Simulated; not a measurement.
**CH7BSi2: a short trajectory**

Aim: follow CH7BSi2 for 30 steps at constant energy (300 K) and see how far bonds stretch and how energy moves between motion and potential.

Computed with an electronic-structure code, Gaussian basis. Level: revPBE/6-31G*.

### 1 The geometry

An earlier PBE0-D4 in a triple-zeta def2 set relaxation fixed the geometry.

SMILES `[SiH3][SiH]1BC1`, 11 atoms, charge 0, spin multiplicity 1.

Atoms are counted from 1 here; the program's logs count them from 0.

Bond lengths: Si1–Si2 2.321 Å, Si1–H5 1.488 Å, Si1–H6 1.487 Å, Si1–H7 1.488 Å, Si2–B3 1.916 Å, Si2–C4 2.036 Å, Si2–H8 1.491 Å, B3–C4 1.489 Å, B3–H9 1.187 Å, C4–H10 1.091 Å, C4–H11 1.089 Å. Angles: Si2–Si1–H5 108.0°, Si2–Si1–H6 110.4°, Si2–Si1–H7 111.7°, H5–Si1–H6 109.3°, H5–Si1–H7 109.0°, H6–Si1–H7 108.4°, Si1–Si2–B3 128.4°, Si1–Si2–C4 104.4°, Si1–Si2–H8 113.4°, B3–Si2–C4 44.1°, B3–Si2–H8 118.1°, C4–Si2–H8 122.4°, Si2–B3–C4 72.2°, Si2–B3–H9 138.7°, C4–B3–H9 133.4°, Si2–C4–B3 63.6°, Si2–C4–H10 90.4°, Si2–C4–H11 136.2° and more.

### 2 The run

File in.yaml:

```yaml
crystal:
  periodic: [false, false, false]
  atoms:
    - {symbol: Si, position_ang: [-1.262408, 1.468477, -0.103091]}
    - {symbol: Si, position_ang: [0.292823, 0.040206, 0.861229]}
    - {symbol: B, position_ang: [1.837232, -0.757208, 0.055228]}
    - {symbol: C, position_ang: [0.631274, -1.375003, -0.563260]}
    - {symbol: H, position_ang: [-0.962121, 1.559896, -1.557301]}
    - {symbol: H, position_ang: [-1.169030, 2.822851, 0.503648]}
    - {symbol: H, position_ang: [-2.652423, 0.968313, 0.073577]}
    - {symbol: H, position_ang: [-0.021722, -0.309556, 2.276047]}
    - {symbol: H, position_ang: [2.895525, -1.183549, 0.383935]}
    - {symbol: H, position_ang: [-0.017409, -0.839833, -1.258926]}
    - {symbol: H, position_ang: [0.493761, -2.451594, -0.650487]}
basis:
  gaussian: {orbitals: "6-31G*"}
hamiltonian: {xc: {name: revPBE}}
md: {timestep: 1 fs, n_steps: 30, ensemble: nve, temperature: 300, initial_velocities: maxwell_boltzmann, seed: 758}
```

On the command line:

```
dft run in.yaml --threads 2 --pin off --events-out ev --progress --plain --max-ram 4352MiB
```

The log of the run:

```text
Functional definition: revPBE
  name "revPBE"
  cite "Zhang & Yang, Phys. Rev. Lett. 80, 890 (1998) doi:10.1103/PhysRevLett.80.890"
  cite "Perdew, Burke & Ernzerhof, Phys. Rev. Lett. 77, 3865 (1996) doi:10.1103/PhysRevLett.77.3865"
  parameter kappa = 1.245
  parameter beta = 0.06672455060314922
  exchange = pbe_x(kappa = kappa, mu = beta*pi^2/3)
  correlation = pbe_c(beta = beta)
1028 factors; their error is unknown
mean field evaluation 1: about -17569.0972 eV, gradient 5.0e1 eV
mean field evaluation 2: about -17550.2101 eV, gradient 8.6e1 eV
mean field evaluation 4: about -17575.6206 eV, gradient 8.0e0 eV
mean field evaluation 8: about -17575.8887 eV, gradient 1.5e-1 eV
mean field evaluation 16: about -17575.7887 eV, gradient 3.1e-4 eV
mean field -17575.78870308 eV, -645.8983215407 hartree, gradient 2.1e-5 eV, S^2 0.000000; 0 other end points of the search recorded, 0 dependent functions left out
the calculation of the forces begins
reference -17575.78875009 eV, -645.8983232683 hartree; 23, 23 occupied and 59, 59 virtual orbitals, 1028 factors
md step     0: t =     0.00 fs  T =   300.0 K  F+E_penalty+E_count = -17575.78870308 eV  E_kin = 0.349002 eV  conserved = -17575.43970108 eV  (29 SCF iters)
these checks for a lower state are left out or cut short: starts, cluster_reference, orbital_swaps, neighbouring_geometries, increment
1028 factors; their error is unknown
mean field -17575.79229941 eV, -645.8984537036 hartree, gradient 1.0e-5 eV, S^2 0.000000; 0 other end points of the search recorded, 0 dependent functions left out
the calculation of the forces begins
reference -17575.79234637 eV, -645.8984554293 hartree; 23, 23 occupied and 59, 59 virtual orbitals, 1028 factors
md step     1: t =     1.00 fs  T =   303.2 K  F+E_penalty+E_count = -17575.79229941 eV  E_kin = 0.352740 eV  conserved = -17575.43955901 eV  (31 SCF iters)
these checks for a lower state are left out or cut short: starts, cluster_reference, orbital_swaps, neighbouring_geometries, increment
1028 factors; their error is unknown
mean field evaluation 32: about -17575.7694 eV, gradient 1.0e-5 eV
mean field -17575.76939745 eV, -645.8976120720 hartree, gradient 1.0e-5 eV, S^2 0.000000; 0 other end points of the search recorded, 0 dependent functions left out
the calculation of the forces begins
reference -17575.76944440 eV, -645.8976137975 hartree; 23, 23 occupied and 59, 59 virtual orbitals, 1028 factors
md step     2: t =     2.00 fs  T =   284.7 K  F+E_penalty+E_count = -17575.76939745 eV  E_kin = 0.331218 eV  conserved = -17575.43817992 eV  (30 SCF iters)
[... from here on, the SCF cycles and remarks between the steps are left out ...]
md step     3: t =     3.00 fs  T =   260.4 K  F+E_penalty+E_count = -17575.74002672 eV  E_kin = 0.302876 eV  conserved = -17575.43715048 eV  (30 SCF iters)
md step     4: t =     4.00 fs  T =   243.1 K  F+E_penalty+E_count = -17575.72010030 eV  E_kin = 0.282841 eV  conserved = -17575.43725896 eV  (30 SCF iters)
md step     5: t =     5.00 fs  T =   232.1 K  F+E_penalty+E_count = -17575.70831980 eV  E_kin = 0.270030 eV  conserved = -17575.43829019 eV  (31 SCF iters)
md step     6: t =     6.00 fs  T =   215.1 K  F+E_penalty+E_count = -17575.68945162 eV  E_kin = 0.250280 eV  conserved = -17575.43917173 eV  (30 SCF iters)
md step     7: t =     7.00 fs  T =   183.1 K  F+E_penalty+E_count = -17575.65147436 eV  E_kin = 0.212951 eV  conserved = -17575.43852372 eV  (30 SCF iters)
md step     8: t =     8.00 fs  T =   145.2 K  F+E_penalty+E_count = -17575.60541067 eV  E_kin = 0.168866 eV  conserved = -17575.43654469 eV  (31 SCF iters)
md step     9: t =     9.00 fs  T =   124.0 K  F+E_penalty+E_count = -17575.58013035 eV  E_kin = 0.144264 eV  conserved = -17575.43586622 eV  (31 SCF iters)
md step    10: t =    10.00 fs  T =   126.6 K  F+E_penalty+E_count = -17575.58492731 eV  E_kin = 0.147260 eV  conserved = -17575.43766706 eV  (31 SCF iters)
md step    11: t =    11.00 fs  T =   132.9 K  F+E_penalty+E_count = -17575.59398113 eV  E_kin = 0.154645 eV  conserved = -17575.43933596 eV  (30 SCF iters)
md step    12: t =    12.00 fs  T =   123.4 K  F+E_penalty+E_count = -17575.58231828 eV  E_kin = 0.143507 eV  conserved = -17575.43881169 eV  (32 SCF iters)
md step    13: t =    13.00 fs  T =   102.6 K  F+E_penalty+E_count = -17575.55638986 eV  E_kin = 0.119362 eV  conserved = -17575.43702792 eV  (32 SCF iters)
md step    14: t =    14.00 fs  T =    91.5 K  F+E_penalty+E_count = -17575.54236014 eV  E_kin = 0.106486 eV  conserved = -17575.43587414 eV  (31 SCF iters)
md step    15: t =    15.00 fs  T =   104.3 K  F+E_penalty+E_count = -17575.55771952 eV  E_kin = 0.121393 eV  conserved = -17575.43632673 eV  (32 SCF iters)
md step    16: t =    16.00 fs  T =   135.4 K  F+E_penalty+E_count = -17575.59559166 eV  E_kin = 0.157572 eV  conserved = -17575.43801992 eV  (32 SCF iters)
md step    17: t =    17.00 fs  T =   164.2 K  F+E_penalty+E_count = -17575.63049570 eV  E_kin = 0.191029 eV  conserved = -17575.43946650 eV  (32 SCF iters)
md step    18: t =    18.00 fs  T =   174.2 K  F+E_penalty+E_count = -17575.64166780 eV  E_kin = 0.202641 eV  conserved = -17575.43902659 eV  (30 SCF iters)
md step    19: t =    19.00 fs  T =   171.6 K  F+E_penalty+E_count = -17575.63665382 eV  E_kin = 0.199588 eV  conserved = -17575.43706538 eV  (32 SCF iters)
md step    20: t =    20.00 fs  T =   178.3 K  F+E_penalty+E_count = -17575.64389300 eV  E_kin = 0.207466 eV  conserved = -17575.43642714 eV  (32 SCF iters)
md step    21: t =    21.00 fs  T =   201.4 K  F+E_penalty+E_count = -17575.67246363 eV  E_kin = 0.234315 eV  conserved = -17575.43814841 eV  (30 SCF iters)
md step    22: t =    22.00 fs  T =   222.0 K  F+E_penalty+E_count = -17575.69796094 eV  E_kin = 0.258299 eV  conserved = -17575.43966149 eV  (31 SCF iters)
md step    23: t =    23.00 fs  T =   222.1 K  F+E_penalty+E_count = -17575.69760595 eV  E_kin = 0.258376 eV  conserved = -17575.43922981 eV  (30 SCF iters)
md step    24: t =    24.00 fs  T =   205.3 K  F+E_penalty+E_count = -17575.67657242 eV  E_kin = 0.238824 eV  conserved = -17575.43774811 eV  (31 SCF iters)
md step    25: t =    25.00 fs  T =   189.1 K  F+E_penalty+E_count = -17575.65676693 eV  E_kin = 0.220024 eV  conserved = -17575.43674265 eV  (31 SCF iters)
md step    26: t =    26.00 fs  T =   186.1 K  F+E_penalty+E_count = -17575.65352475 eV  E_kin = 0.216507 eV  conserved = -17575.43701754 eV  (30 SCF iters)
md step    27: t =    27.00 fs  T =   192.7 K  F+E_penalty+E_count = -17575.66257455 eV  E_kin = 0.224225 eV  conserved = -17575.43834947 eV  (30 SCF iters)
md step    28: t =    28.00 fs  T =   193.1 K  F+E_penalty+E_count = -17575.66401685 eV  E_kin = 0.224615 eV  conserved = -17575.43940234 eV  (31 SCF iters)
md step    29: t =    29.00 fs  T =   176.0 K  F+E_penalty+E_count = -17575.64332023 eV  E_kin = 0.204714 eV  conserved = -17575.43860661 eV  (31 SCF iters)
these checks for a lower state are left out or cut short: starts, cluster_reference, orbital_swaps, neighbouring_geometries, increment
1028 factors; their error is unknown
mean field -17575.61330882 eV, -645.8918759206 hartree, gradient 1.0e-5 eV, S^2 0.000000; 0 other end points of the search recorded, 0 dependent functions left out
the calculation of the forces begins
reference -17575.61335591 eV, -645.8918776510 hartree; 23, 23 occupied and 59, 59 virtual orbitals, 1028 factors
1028 factors; their error is unknown
mean field evaluation 256: about -17575.2325 eV, gradient 1.1e1 eV
mean field -17575.61330882 eV, -645.8918759206 hartree, gradient 1.1e-5 eV, S^2 0.000000; 1 other end points of the search recorded, 0 dependent functions left out
the calculation of the forces begins
reference -17575.61335591 eV, -645.8918776510 hartree; 23, 23 occupied and 59, 59 virtual orbitals, 1028 factors
md step    30: t =    30.00 fs  T =   151.9 K  F+E_penalty+E_count = -17575.61330882 eV  E_kin = 0.176759 eV  conserved = -17575.43654979 eV  (30 SCF iters)
Total energy: -17575.61335591 eV, -645.8918776510 hartree
Atom 0 at    -1.242338     1.486550    -0.130490 Å, force     0.248422    -0.424419     0.290540 eV/Å
Atom 1 at     0.241169    -0.007132     0.931899 Å, force     0.677547    -0.165449    -0.664917 eV/Å
Atom 2 at     1.858641    -0.681263    -0.056928 Å, force     0.815987     0.399612     1.152542 eV/Å
Atom 3 at     0.648129    -1.365374    -0.523817 Å, force    -0.424577     0.236565    -0.385639 eV/Å
Atom 4 at    -1.089916     1.271315    -1.595702 Å, force     0.130020     0.015285    -0.248602 eV/Å
Atom 5 at    -0.886087     2.888334     0.200415 Å, force    -0.039098     0.322011     0.074756 eV/Å
Atom 6 at    -2.658261     1.201712     0.185961 Å, force    -0.459518     0.063078     0.158113 eV/Å
Atom 7 at     0.023329    -0.561196     2.305435 Å, force    -0.136205     0.164843     0.166428 eV/Å
Atom 8 at     2.981003    -1.057532     0.163786 Å, force     0.006729     0.224866    -0.011025 eV/Å
Atom 9 at     0.062018    -0.871695    -1.277760 Å, force    -0.699157     0.462942    -0.615575 eV/Å
Atom 10 at     0.584072    -2.418199    -0.684472 Å, force    -0.120150    -1.299334     0.083379 eV/Å
Dipole moment:    -0.155542    -0.027152    -0.094789 e Å
```

It took 42 s on 2 threads of Arm Neoverse V2, shared host.

### 3 The trajectory

One row in 2; energies are counted from the first frame:

```csv
time (fs),T (K),potential (meV),conserved (meV),B3–C4 (Å)
0.0,300,0.0,0.00,1.489
2.0,285,19.3,1.52,1.505
4.0,243,68.6,2.44,1.523
6.0,215,99.3,0.53,1.545
8.0,145,183.3,3.16,1.565
10.0,127,203.8,2.03,1.579
12.0,123,206.4,0.89,1.584
14.0,92,246.3,3.83,1.581
16.0,135,193.1,1.68,1.572
18.0,174,147.0,0.67,1.558
20.0,178,144.8,3.27,1.537
22.0,222,90.7,0.04,1.511
24.0,205,112.1,1.95,1.488
26.0,186,135.2,2.68,1.471
28.0,193,124.7,0.30,1.465
30.0,152,175.4,3.15,1.467
```

Positions (Å) and forces (eV/Å) at 30.0 fs:

```xyz
11

Si   -1.242    1.487   -0.130    0.248   -0.424    0.291
Si    0.241   -0.007    0.932    0.678   -0.165   -0.665
B     1.859   -0.681   -0.057    0.816    0.400    1.153
C     0.648   -1.365   -0.524   -0.425    0.237   -0.386
H    -1.090    1.271   -1.596    0.130    0.015   -0.249
H    -0.886    2.888    0.200   -0.039    0.322    0.075
H    -2.658    1.202    0.186   -0.460    0.063    0.158
H     0.023   -0.561    2.305   -0.136    0.165    0.166
H     2.981   -1.058    0.164    0.007    0.225   -0.011
H     0.062   -0.872   -1.278   -0.699    0.463   -0.616
H     0.584   -2.418   -0.684   -0.120   -1.299    0.083
```

### 4 Outcome

```
                              quantity                          value
                                length             30 steps of 1.0 fs
     temperature, first and last frame                     300, 152 K
              temperature, second half  mean 179 K, from 104 to 222 K
                swing of the potential                        250 meV
largest change of the conserved energy                       3.83 meV
                        range of B3–C4               1.465 to 1.584 Å
```

In words: From 300 K at the start the temperature swings between 92 and 303 K: with 11 atoms it has no steady value yet; starting near a minimum, about half of the kinetic energy flows into the potential. The conserved energy moves by 3.83 meV, 1.5 % of the potential's swing, so the step is short enough for this stretch. B3–C4 swings most, by 0.12 Å; no bond breaks. A run of 30 fs gives no averages.
